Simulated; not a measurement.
# YbH3 (P1): convergence with smearing width

Aim: find how far smearing width must go before the results for YbH3 settle, at PBE. This setting moves, with any that are tied to it; all else stays.

All numbers are computed with an electronic-structure code; they aren't measurements. Logs are shortened: lines on timing, memory, paths and dates and some standing lists are left out, and cuts for length are marked.

### Step 1. The cell of the first run

The typed cell holds 4 atoms: a = 3.684 Å, b = 3.684 Å, c = 3.684 Å, α = 60.00°, β = 60.00°, γ = 60.00°.

The cell comes from a database or a generator and needn't be the stable form of this composition.

The cell isn't the ideal one: atoms moved at random, drawn with an rms of 0.05 Å.

### Step 2. With smearing width 0.3 eV

The input, input.yaml:

```yaml
crystal:
  lattice:
    - [0.0, 2.604971, 2.604971]
    - [2.604971, 0.0, 2.604971]
    - [2.604971, 2.604971, 0.0]
  atoms:
    - { symbol: Yb, position: [0.011384, 0.008234, -0.013026], spin: 1.0 }
    - { symbol: H, position: [0.512377, 0.479455, 0.493168] }
    - { symbol: H, position: [0.237321, 0.255442, 0.250173] }
    - { symbol: H, position: [0.754466, 0.737571, 0.752379] }
hamiltonian:
  xc: pbe
  pseudopotentials: { kind: paw }
magnetization:
  spin_polarized: true
kpoints:
  mp_grid: { grid: [6, 6, 6] }
scf:
  occupations: { method: gaussian, width: 0.3 }
output:
  forces: true
  stress: true
  eigenvalues: true
```

Potentials or basis: built-in PAW.

Launch:

```sh
dft run input.yaml --threads 2 --pin off --max-ram 5632MiB --backend cpu --events-out ev --progress --plain --runs-dir out
```

Run time: 14 s. Hardware: 2 threads of Arm Neoverse V2, shared host; peak memory 0.46 GiB.

Results:

```yaml
Free_energy: -13844.1617 eV
Pressure: -5.0 GPa
Largest_force: 0.326 eV/Å
Band_gap_on_the_k_mesh: none (metal or under the smearing width)
Net_moment: 0.23 μB per cell
Absolute_moment: 0.23 μB per cell
Site_moments: Yb +0.22; H +0.00 μB
```

### Step 3. With smearing width 0.2 eV

Edit input.yaml of step 2 so:

```diff
@@ -18,3 +18,3 @@
 scf:
-  occupations: { method: gaussian, width: 0.3 }
+  occupations: { method: gaussian, width: 0.2 }
 output:
```

Potentials or basis: built-in PAW.

Launch:

```sh
dft run input.yaml --threads 2 --pin off --max-ram 5632MiB --backend cpu --events-out ev --progress --plain --runs-dir out
```

It took 18 s on 2 threads of Arm Neoverse V2, shared host; peak memory 0.46 GiB.

What came out:

```yaml
Free_energy: -13844.1259 eV
Pressure: -5.1 GPa
Largest_force: 0.334 eV/Å
Band_gap_on_the_k_mesh: none (metal or under the smearing width)
Net_moment: 0.00 μB per cell
Absolute_moment: 0.00 μB per cell
```

### Step 4. With smearing width 0.15 eV

Edit input.yaml of step 3 so:

```diff
@@ -18,3 +18,3 @@
 scf:
-  occupations: { method: gaussian, width: 0.2 }
+  occupations: { method: gaussian, width: 0.15 }
 output:
```

Launch:

```sh
dft run input.yaml --threads 2 --pin off --max-ram 5632MiB --backend cpu --events-out ev --progress --plain --runs-dir out
```

It took 15 s on 2 threads of Arm Neoverse V2, shared host; peak memory 0.46 GiB.

What came out:

```yaml
Free_energy: -13844.1157 eV
Pressure: -5.2 GPa
Largest_force: 0.336 eV/Å
Band_gap_on_the_k_mesh: none (metal or under the smearing width)
Net_moment: 0.00 μB per cell
Absolute_moment: 0.00 μB per cell
```

### Step 5. With smearing width 0.1 eV

Edit input.yaml of step 4 so:

```diff
@@ -18,3 +18,3 @@
 scf:
-  occupations: { method: gaussian, width: 0.15 }
+  occupations: { method: gaussian, width: 0.1 }
 output:
```

Launch:

```sh
dft run input.yaml --threads 2 --pin off --max-ram 5632MiB --backend cpu --events-out ev --progress --plain --runs-dir out
```

Wall time 13 s (2 threads of Arm Neoverse V2, shared host); peak memory 0.46 GiB.

What came out:

- Free energy: -13844.1083 eV
- Pressure: -5.2 GPa
- Largest force: 0.337 eV/Å
- Band gap on the k mesh: none (metal or under the smearing width)
- Net moment: 0.00 μB per cell
- Absolute moment: 0.00 μB per cell

### Step 6. With smearing width 0.05 eV

Edit input.yaml of step 5 so:

```diff
@@ -18,3 +18,3 @@
 scf:
-  occupations: { method: gaussian, width: 0.1 }
+  occupations: { method: gaussian, width: 0.05 }
 output:
```

Potentials or basis: built-in PAW.

Launch:

```sh
dft run input.yaml --threads 2 --pin off --max-ram 5632MiB --backend cpu --events-out ev --progress --plain --runs-dir out
```

Wall time 15 s (2 threads of Arm Neoverse V2, shared host); peak memory 0.46 GiB.

Results (log left out):

```
Free energy            : -13844.1032 eV
Pressure               : -5.2 GPa
Largest force          : 0.337 eV/Å
Band gap on the k mesh : none (metal or under the smearing width)
Net moment             : 0.16 μB per cell
Absolute moment        : 0.16 μB per cell
Site moments           : Yb +0.13; H +0.01 μB
```

### Step 7. With smearing width 0.025 eV

Edit input.yaml of step 6 so:

```diff
@@ -18,3 +18,3 @@
 scf:
-  occupations: { method: gaussian, width: 0.05 }
+  occupations: { method: gaussian, width: 0.025 }
 output:
```

Launch:

```sh
dft run input.yaml --threads 2 --pin off --max-ram 5632MiB --backend cpu --events-out ev --progress --plain --runs-dir out
```

Wall time 17 s (2 threads of Arm Neoverse V2, shared host); peak memory 0.45 GiB.

It converged, with:

| Property | Result |
| --- | --- |
| Free energy | -13844.1017 eV |
| Pressure | -5.2 GPa |
| Largest force | 0.337 eV/Å |
| Band gap on the k mesh | none (metal or under the smearing width) |
| Net moment | 0.17 μB per cell |
| Absolute moment | 0.17 μB per cell |
| Site moments | Yb +0.13; H +0.01 μB |

### Step 8. With smearing width 0.01 eV

Edit input.yaml of step 7 so:

```diff
@@ -18,3 +18,3 @@
 scf:
-  occupations: { method: gaussian, width: 0.025 }
+  occupations: { method: gaussian, width: 0.01 }
 output:
```

Launch:

```sh
dft run input.yaml --threads 2 --pin off --max-ram 5632MiB --backend cpu --events-out ev --progress --plain --runs-dir out
```

Run time: 17 s. Hardware: 2 threads of Arm Neoverse V2, shared host; peak memory 0.46 GiB.

Results (log left out):

| Property | Result |
| --- | --- |
| Free energy | -13844.1012 eV |
| Pressure | -5.2 GPa |
| Largest force | 0.336 eV/Å |
| Band gap on the k mesh | none (metal or under the smearing width) |
| Net moment | 0.17 μB per cell |
| Absolute moment | 0.17 μB per cell |
| Site moments | Yb +0.13; H +0.01 μB |

### Step 9. With smearing width 0.005 eV

Edit input.yaml of step 8 so:

```diff
@@ -18,3 +18,3 @@
 scf:
-  occupations: { method: gaussian, width: 0.01 }
+  occupations: { method: gaussian, width: 0.005 }
 output:
```

Potentials or basis: built-in PAW.

Launch:

```sh
dft run input.yaml --threads 2 --pin off --max-ram 5632MiB --backend cpu --events-out ev --progress --plain --runs-dir out
```

Standard output:

```text
Warning: where an SCF of this run starts from atoms to list the orders of its open shells, Yb (site 0, from 0) starts with 0.44 μB on its 4f shell and 0.44 μB on its 5d shell, in the place of the 1.00 μB that the deck gives it: its open shells can hold no more by Hund's first rule. To start from spheres of the given moment, type scf.initial_density.shell_occupations: []
Warning: RAYON_NUM_THREADS=2 ignored (pool sized by the plan → 2); use --threads N
Engine: dft, aarch64-unknown-linux-gnu
Pseudopotentials: kind: paw
Pseudopotential: Yb, paw, valence charge 24, recommended cutoff 420 eV (normal), Yb.paw
Pseudopotential: H, paw, valence charge 1, recommended cutoff 420 eV (normal), H.paw
Functional definition: PBE
  parameter kappa = 0.804
  parameter beta = 0.06672455060314922
  exchange = pbe_x(kappa = kappa, mu = beta*pi^2/3)
  correlation = pbe_c(beta = beta)
Crystal: 4 atoms, lattice volume = 35.354 Å³
Basis set: ecut = 420 eV, 701 PW (Γ), exchange–correlation on 50×50×50 points (8 copies of the dense FFT grid, shifted against one another)
Bands: 18, of which v1, the nominal top of the filled ones, is band 14 counted from 1 (13 counted from 0)
Symmetry: 1 space group operations
Space group: P1 (ITA 1), of the structure as read, at distance tolerance 3.3e-5 Å
Magnetic group: BNS 1.1 (UNI 1), of the structure as read, at distance tolerance 3.3e-5 Å
k-points: 112 of 216 (time reversal used)
Non-local potential: Yb, projectors of the file, l = 0: 3, l = 1: 2, l = 2: 2, l = 3: 3
Non-local potential: H, projectors of the file, l = 0: 2, l = 1: 1
PAW form: soft (Blöchl's): semilocal exchange-correlation on the pseudo side does not see the compensation charge
PAW one-centre angular grid: Yb, 590 points (default); XC on 64 Gauss nodes
PAW one-centre angular grid: H, 110 points (default); XC on 64 Gauss nodes
Initial density: superposition of atomic densities (chi_scale 0.1, normalization cell)
Starting moments: Σ|m| = 1 μB on 1 of 4 sites
Initial wavefunctions: pseudopotential atomic-orbital guess
Functional: x = pbe(κ = 0.804, μ = 0.2195149727645171), c = pbe(β = 0.06672455060314922)
SCF iter   1: F=—  HF=-13844.600925 eV  |F-HF|=—  |Δ(HF+E_count)|=         —  Δρ=5.00e-2 (↑5.00e-2 ↓3.85e-2)  dr2=2.53e0  dr2_m=3.94e-2  M=0.407 μB ∫|m|=0.407 μB  β_m=0.30  ethr=3.10e-3  ⟨swp⟩=5.2  Hψ=19152  notcnv=0
Mixer restart at iter 1: flushing history
preconditioner: auto → none  [insulator: Δε(μ)=0.007 eV  Ē_g=11.842 eV  σ=0.005 eV  W_gap=0.68  n_scr=14 (ndim 8)  ℏωp=31.2 eV  f_vac=0.000  D(μ)=3.46/eV (n_scr^D=58)  ε∞_Penn≈8.0]
SCF iter   2: F=—  HF=-13844.277614 eV  |F-HF|=—  |Δ(HF+E_count)|=   3.23e-1  Δρ=3.25e-2 (↑2.87e-2 ↓3.25e-2)  dr2=3.88e-1  dr2_m=1.93e-1  M=0.167 μB ∫|m|=0.167 μB  β_m=0.35  ethr=3.10e-3  ⟨swp⟩=3.1  Hψ=10472  notcnv=0  defer=102
preconditioner: auto → Kerker (q_TF=auto, 2.608 Å⁻¹)  [metal: Δε(μ)=0.001 eV  Ē_g=11.836 eV  σ=0.005 eV  W_gap=0.06  n_scr=14 (ndim 8)  ℏωp=31.2 eV  f_vac=0.000  D(μ)=7.25/eV (n_scr^D=136)]
spin=Collinear: Kerker preconditioning applied to the charge; magnetization (m = ρ↑ − ρ↓) channel mixes plain (no charge-response kernel on spin).
SCF iter   3: F=—  HF=-13844.156294 eV  |F-HF|=—  |Δ(HF+E_count)|=         —  Δρ=2.44e-2 (↑2.44e-2 ↓1.71e-2)  dr2=2.63e-1  dr2_m=7.94e-2  M=0.167 μB ∫|m|=0.167 μB  β_m=0.35  ethr=1.44e-3  ⟨swp⟩=2.4  Hψ=8319  notcnv=0  defer=103
Mixer restart at iter 3: flushing history
SCF iter   4: F=—  HF=-13844.132445 eV  |F-HF|=—  |Δ(HF+E_count)|=   2.38e-2  Δρ=1.54e-2 (↑1.54e-2 ↓1.25e-2)  dr2=1.25e-1  dr2_m=3.40e-2  M=0.167 μB ∫|m|=0.167 μB  β_m=0.64  ethr=9.74e-4  ⟨swp⟩=2.3  Hψ=6723  notcnv=0  defer=103
SCF iter   5: F=—  HF=-13844.145735 eV  |F-HF|=—  |Δ(HF+E_count)|=   1.33e-2  Δρ=7.65e-3 (↑7.65e-3 ↓6.36e-3)  dr2=6.62e-2  dr2_m=1.86e-4  M=0.167 μB ∫|m|=0.167 μB  β_m=0.48  ethr=4.64e-4  ⟨swp⟩=3.8  Hψ=8514  notcnv=0  defer=103
SCF iter   6: F=—  HF=-13844.098791 eV  |F-HF|=—  |Δ(HF+E_count)|=   4.69e-2  Δρ=2.03e-3 (↑2.03e-3 ↓1.64e-3)  dr2=2.80e-3  dr2_m=1.84e-4  M=0.167 μB ∫|m|=0.167 μB  β_m=0.74  ethr=2.45e-4  ⟨swp⟩=4.1  Hψ=11887  notcnv=0  defer=105
SCF iter   7: F=—  HF=-13844.100346 eV  |F-HF|=—  |Δ(HF+E_count)|=   1.56e-3  Δρ=6.59e-4 (↑5.74e-4 ↓6.59e-4)  dr2=2.94e-4  dr2_m=4.59e-6  M=0.167 μB ∫|m|=0.167 μB  β_m=0.87  ethr=1.04e-5  ⟨swp⟩=3.1  Hψ=7724  notcnv=0  defer=105
SCF iter   8: F=—  HF=-13844.100903 eV  |F-HF|=—  |Δ(HF+E_count)|=   5.57e-4  Δρ=5.89e-4 (↑4.49e-4 ↓5.89e-4)  dr2=3.12e-4  dr2_m=1.89e-6  M=0.167 μB ∫|m|=0.167 μB  β_m=0.93  ethr=1.09e-6  ⟨swp⟩=2.6  Hψ=7893  notcnv=0  defer=103
SCF iter   9: F=—  HF=-13844.101106 eV  |F-HF|=—  |Δ(HF+E_count)|=   2.03e-4  Δρ=1.43e-4 (↑1.43e-4 ↓1.38e-4)  dr2=2.80e-5  dr2_m=5.24e-8  M=0.167 μB ∫|m|=0.167 μB  β_m=0.97  ethr=1.09e-6  ⟨swp⟩=3.1  Hψ=8781  notcnv=0  defer=103
SCF iter  10: F=—  HF=-13844.101102 eV  |F-HF|=—  |Δ(HF+E_count)|=   4.80e-6  Δρ=4.01e-5 (↑2.72e-5 ↓4.01e-5)  dr2=9.08e-7  dr2_m=2.84e-8  M=0.167 μB ∫|m|=0.167 μB  β_m=0.98  ethr=1.04e-7  ⟨swp⟩=2.0  Hψ=7663  notcnv=0  defer=103
SCF iter  11: F=—  HF=-13844.101107 eV  |F-HF|=—  |Δ(HF+E_count)|=   5.40e-6  Δρ=1.87e-5 (↑1.43e-5 ↓1.87e-5)  dr2=2.73e-7  dr2_m=1.98e-9  M=0.167 μB ∫|m|=0.167 μB  β_m=0.99  ethr=3.36e-9  ⟨swp⟩=3.1  Hψ=8500  notcnv=0  defer=103
SCF iter  12: F=—  HF=-13844.101108 eV  |F-HF|=—  |Δ(HF+E_count)|=   8.37e-7  Δρ=3.93e-6 (↑3.79e-6 ↓3.93e-6)  dr2=1.63e-8  dr2_m=4.64e-11  M=0.167 μB ∫|m|=0.167 μB  β_m=1.00  ethr=1.01e-9  ⟨swp⟩=2.0  Hψ=7056  notcnv=0  defer=103
SCF iter  13: F=-13844.101108 eV  HF=-13844.101108 eV  |F-HF|=4.11e-9  |Δ(HF+E_count)|=   1.51e-8  Δρ=1.81e-6 (↑1.30e-6 ↓1.81e-6)  dr2=3.19e-9  dr2_m=3.85e-11  M=0.167 μB ∫|m|=0.167 μB  ethr=6.02e-11  ⟨swp⟩=5.8  Hψ=19458  notcnv=0
SCF 1 converged in 13 iterations: F = -13844.101108 eV  dr2 = 3.19e-9
SCF converged after 13 iterations
Magnetization: 0.1667 μB (13.5833 up, 13.4167 down)
Absolute magnetization: 0.1667 μB (∫|ρ↑−ρ↓|, with the PAW one-centre terms)
Spin contamination: 0.0006 ħ² per cell (⟨S²⟩ above its minimum at these occupations)
Per-site moments (μB) at R_I (Å): [(0.13390318675922575, 0.9051354401912894), (0.010175720683556664, 0.89986994932995), (0.0056318379846354615, 0.89986994932995), (0.0060695508934051, 0.9051354401912894)]
Free energy (F): -13844.101108 eV
Harris-Foulkes:  -13844.101108 eV  (|F-HF|=4.11e-9)
Internal energy: -13844.101071 eV  (E = F + TS)
E sigma→0 (E₀):  -13844.101089 eV
Entropy (-TS):   -0.000037 eV (-0.009 meV/atom)
Fermi energy:    10.836555 eV
--- Per-component energies (eV) ---
  E_band       = 24.508419
  E_kinetic    = 402.065011
  E_local      = -5972.982358  (includes V_loc(G=0)·N_el)
  E_nonlocal   = 533.106782
  E_hartree    = 2585.929145
  E_xc         = -194.735780
  E_vxc        = -244.175950  (∫ρ·V_xc dr)
  E_paw        = -7343.261475  (= ΣΔE_a)
  E_vpaw       = 134.644843  (= ΣTr[D̂ρ^β])
  E_aug_tail   = -0.003261  (compensation charges beyond the density's cutoff)
  E_ewald      = -3854.219133
  E_smearing   = -0.000037  (= −TS)
  E_closure    = 0.000000  (closes the sum)
  Σ components = -13844.101108   (vs F -13844.101108, Δ=0.00e0)
--- Forces (eV/Å), atoms counted from 1 ---
  atom   1  Yb     0.01641402     0.00009885    -0.33582546
  atom   2  H      0.06306212    -0.01985320    -0.00657978
  atom   3  H     -0.11213913     0.09694648     0.16800292
  atom   4  H      0.03267000    -0.07719529     0.17441763
  max |Σ_I F_I| component: 1.53e-5 eV/Å
--- Stress (GPa, compression-positive) ---
       -5.174236      -0.148064       0.482244
       -0.148065      -5.199451      -0.368153
        0.482243      -0.368152      -5.155777
  P = ⅓ Tr σ = -5.1765 GPa (-51.765 kbar)
--- Band table (eV; the first three rows and the last of 224) ---
  k-point 0 ↑: bands = ["-40.2774", "-12.3095", "-12.3081", "-12.3016", "2.3396", "9.3530", "10.2817", "10.2842", "10.2885", "10.4067", "10.4325", "10.4354", "11.9710", "13.3290", "14.0008", "14.0318", "14.0877", "16.6681"]
  k-point 1 ↑: bands = ["-40.2727", "-12.4188", "-12.3214", "-12.3149", "2.9290", "8.9373", "10.1873", "10.2979", "10.3050", "10.3796", "10.4041", "10.4347", "10.9512", "12.7103", "14.2354", "14.2819", "16.1693", "16.2794"]
  k-point 2 ↑: bands = ["-40.2632", "-12.6298", "-12.3466", "-12.3402", "4.4073", "7.7675", "9.8655", "10.3164", "10.3292", "10.3536", "10.3706", "10.4358", "10.4473", "12.0665", "14.0300", "14.1271", "16.9573", "16.9919"]
  k-point 111 ↓: bands = ["-40.2015", "-12.6930", "-12.3244", "-12.3052", "5.8528", "6.5793", "9.8286", "10.3868", "10.3984", "10.4720", "10.5017", "10.5134", "10.5310", "12.0560", "13.7678", "13.8536", "18.1617", "18.1799"]
```

Wall time 13 s (2 threads of Arm Neoverse V2, shared host); peak memory 0.46 GiB.

Results:

* Free energy: -13844.1011 eV
* Pressure: -5.2 GPa
* Largest force: 0.336 eV/Å
* Band gap on the k mesh: none (metal or under the smearing width)
* Net moment: 0.17 μB per cell
* Absolute moment: 0.17 μB per cell
* Site moments: Yb +0.13; H +0.01 μB

### Step 10. Summary

```
smearing width  energy less the tightest run, at zero smearing (meV/atom)  pressure (GPa)  largest force (eV/Å)  absolute moment (μB)  SCF cycles  CPU time (s)  peak memory (GiB)
        0.3 eV                                                       1.93           -5.02                 0.326                  0.23          14            27               0.46
        0.2 eV                                                       0.00           -5.14                 0.334                  0.00          18            34               0.46
       0.15 eV                                                      -0.49           -5.17                 0.336                  0.00          17            29               0.46
        0.1 eV                                                      -0.17           -5.17                 0.337                  0.00          13            26               0.46
       0.05 eV                                                      -0.11           -5.18                 0.337                  0.16          14            28               0.46
      0.025 eV                                                      -0.01           -5.18                 0.337                  0.17          16            32               0.45
       0.01 eV                                                       0.00           -5.18                 0.336                  0.17          17            32               0.46
      0.005 eV                                                       0.00           -5.18                 0.336                  0.17          13            25               0.46
```

Against the tightest run, the energy stays within 1 meV/atom from 0.2 eV on; the pressure stays within 0.1 GPa from 0.2 eV on; the largest force stays within 0.005 eV/Å from 0.2 eV on; the absolute moment stays within 0.02 μB from 0.05 eV on. Narrower smearing needs a denser k mesh, so at a fixed mesh the narrowest width isn't the most accurate. The tightest run that finished is the yardstick and may itself not be fully converged.

Caveats: spin-orbit coupling is left out, which moves the levels of the heavy elements; without U or exact exchange the f levels are misplaced, which can close gaps and shift moments and volumes.
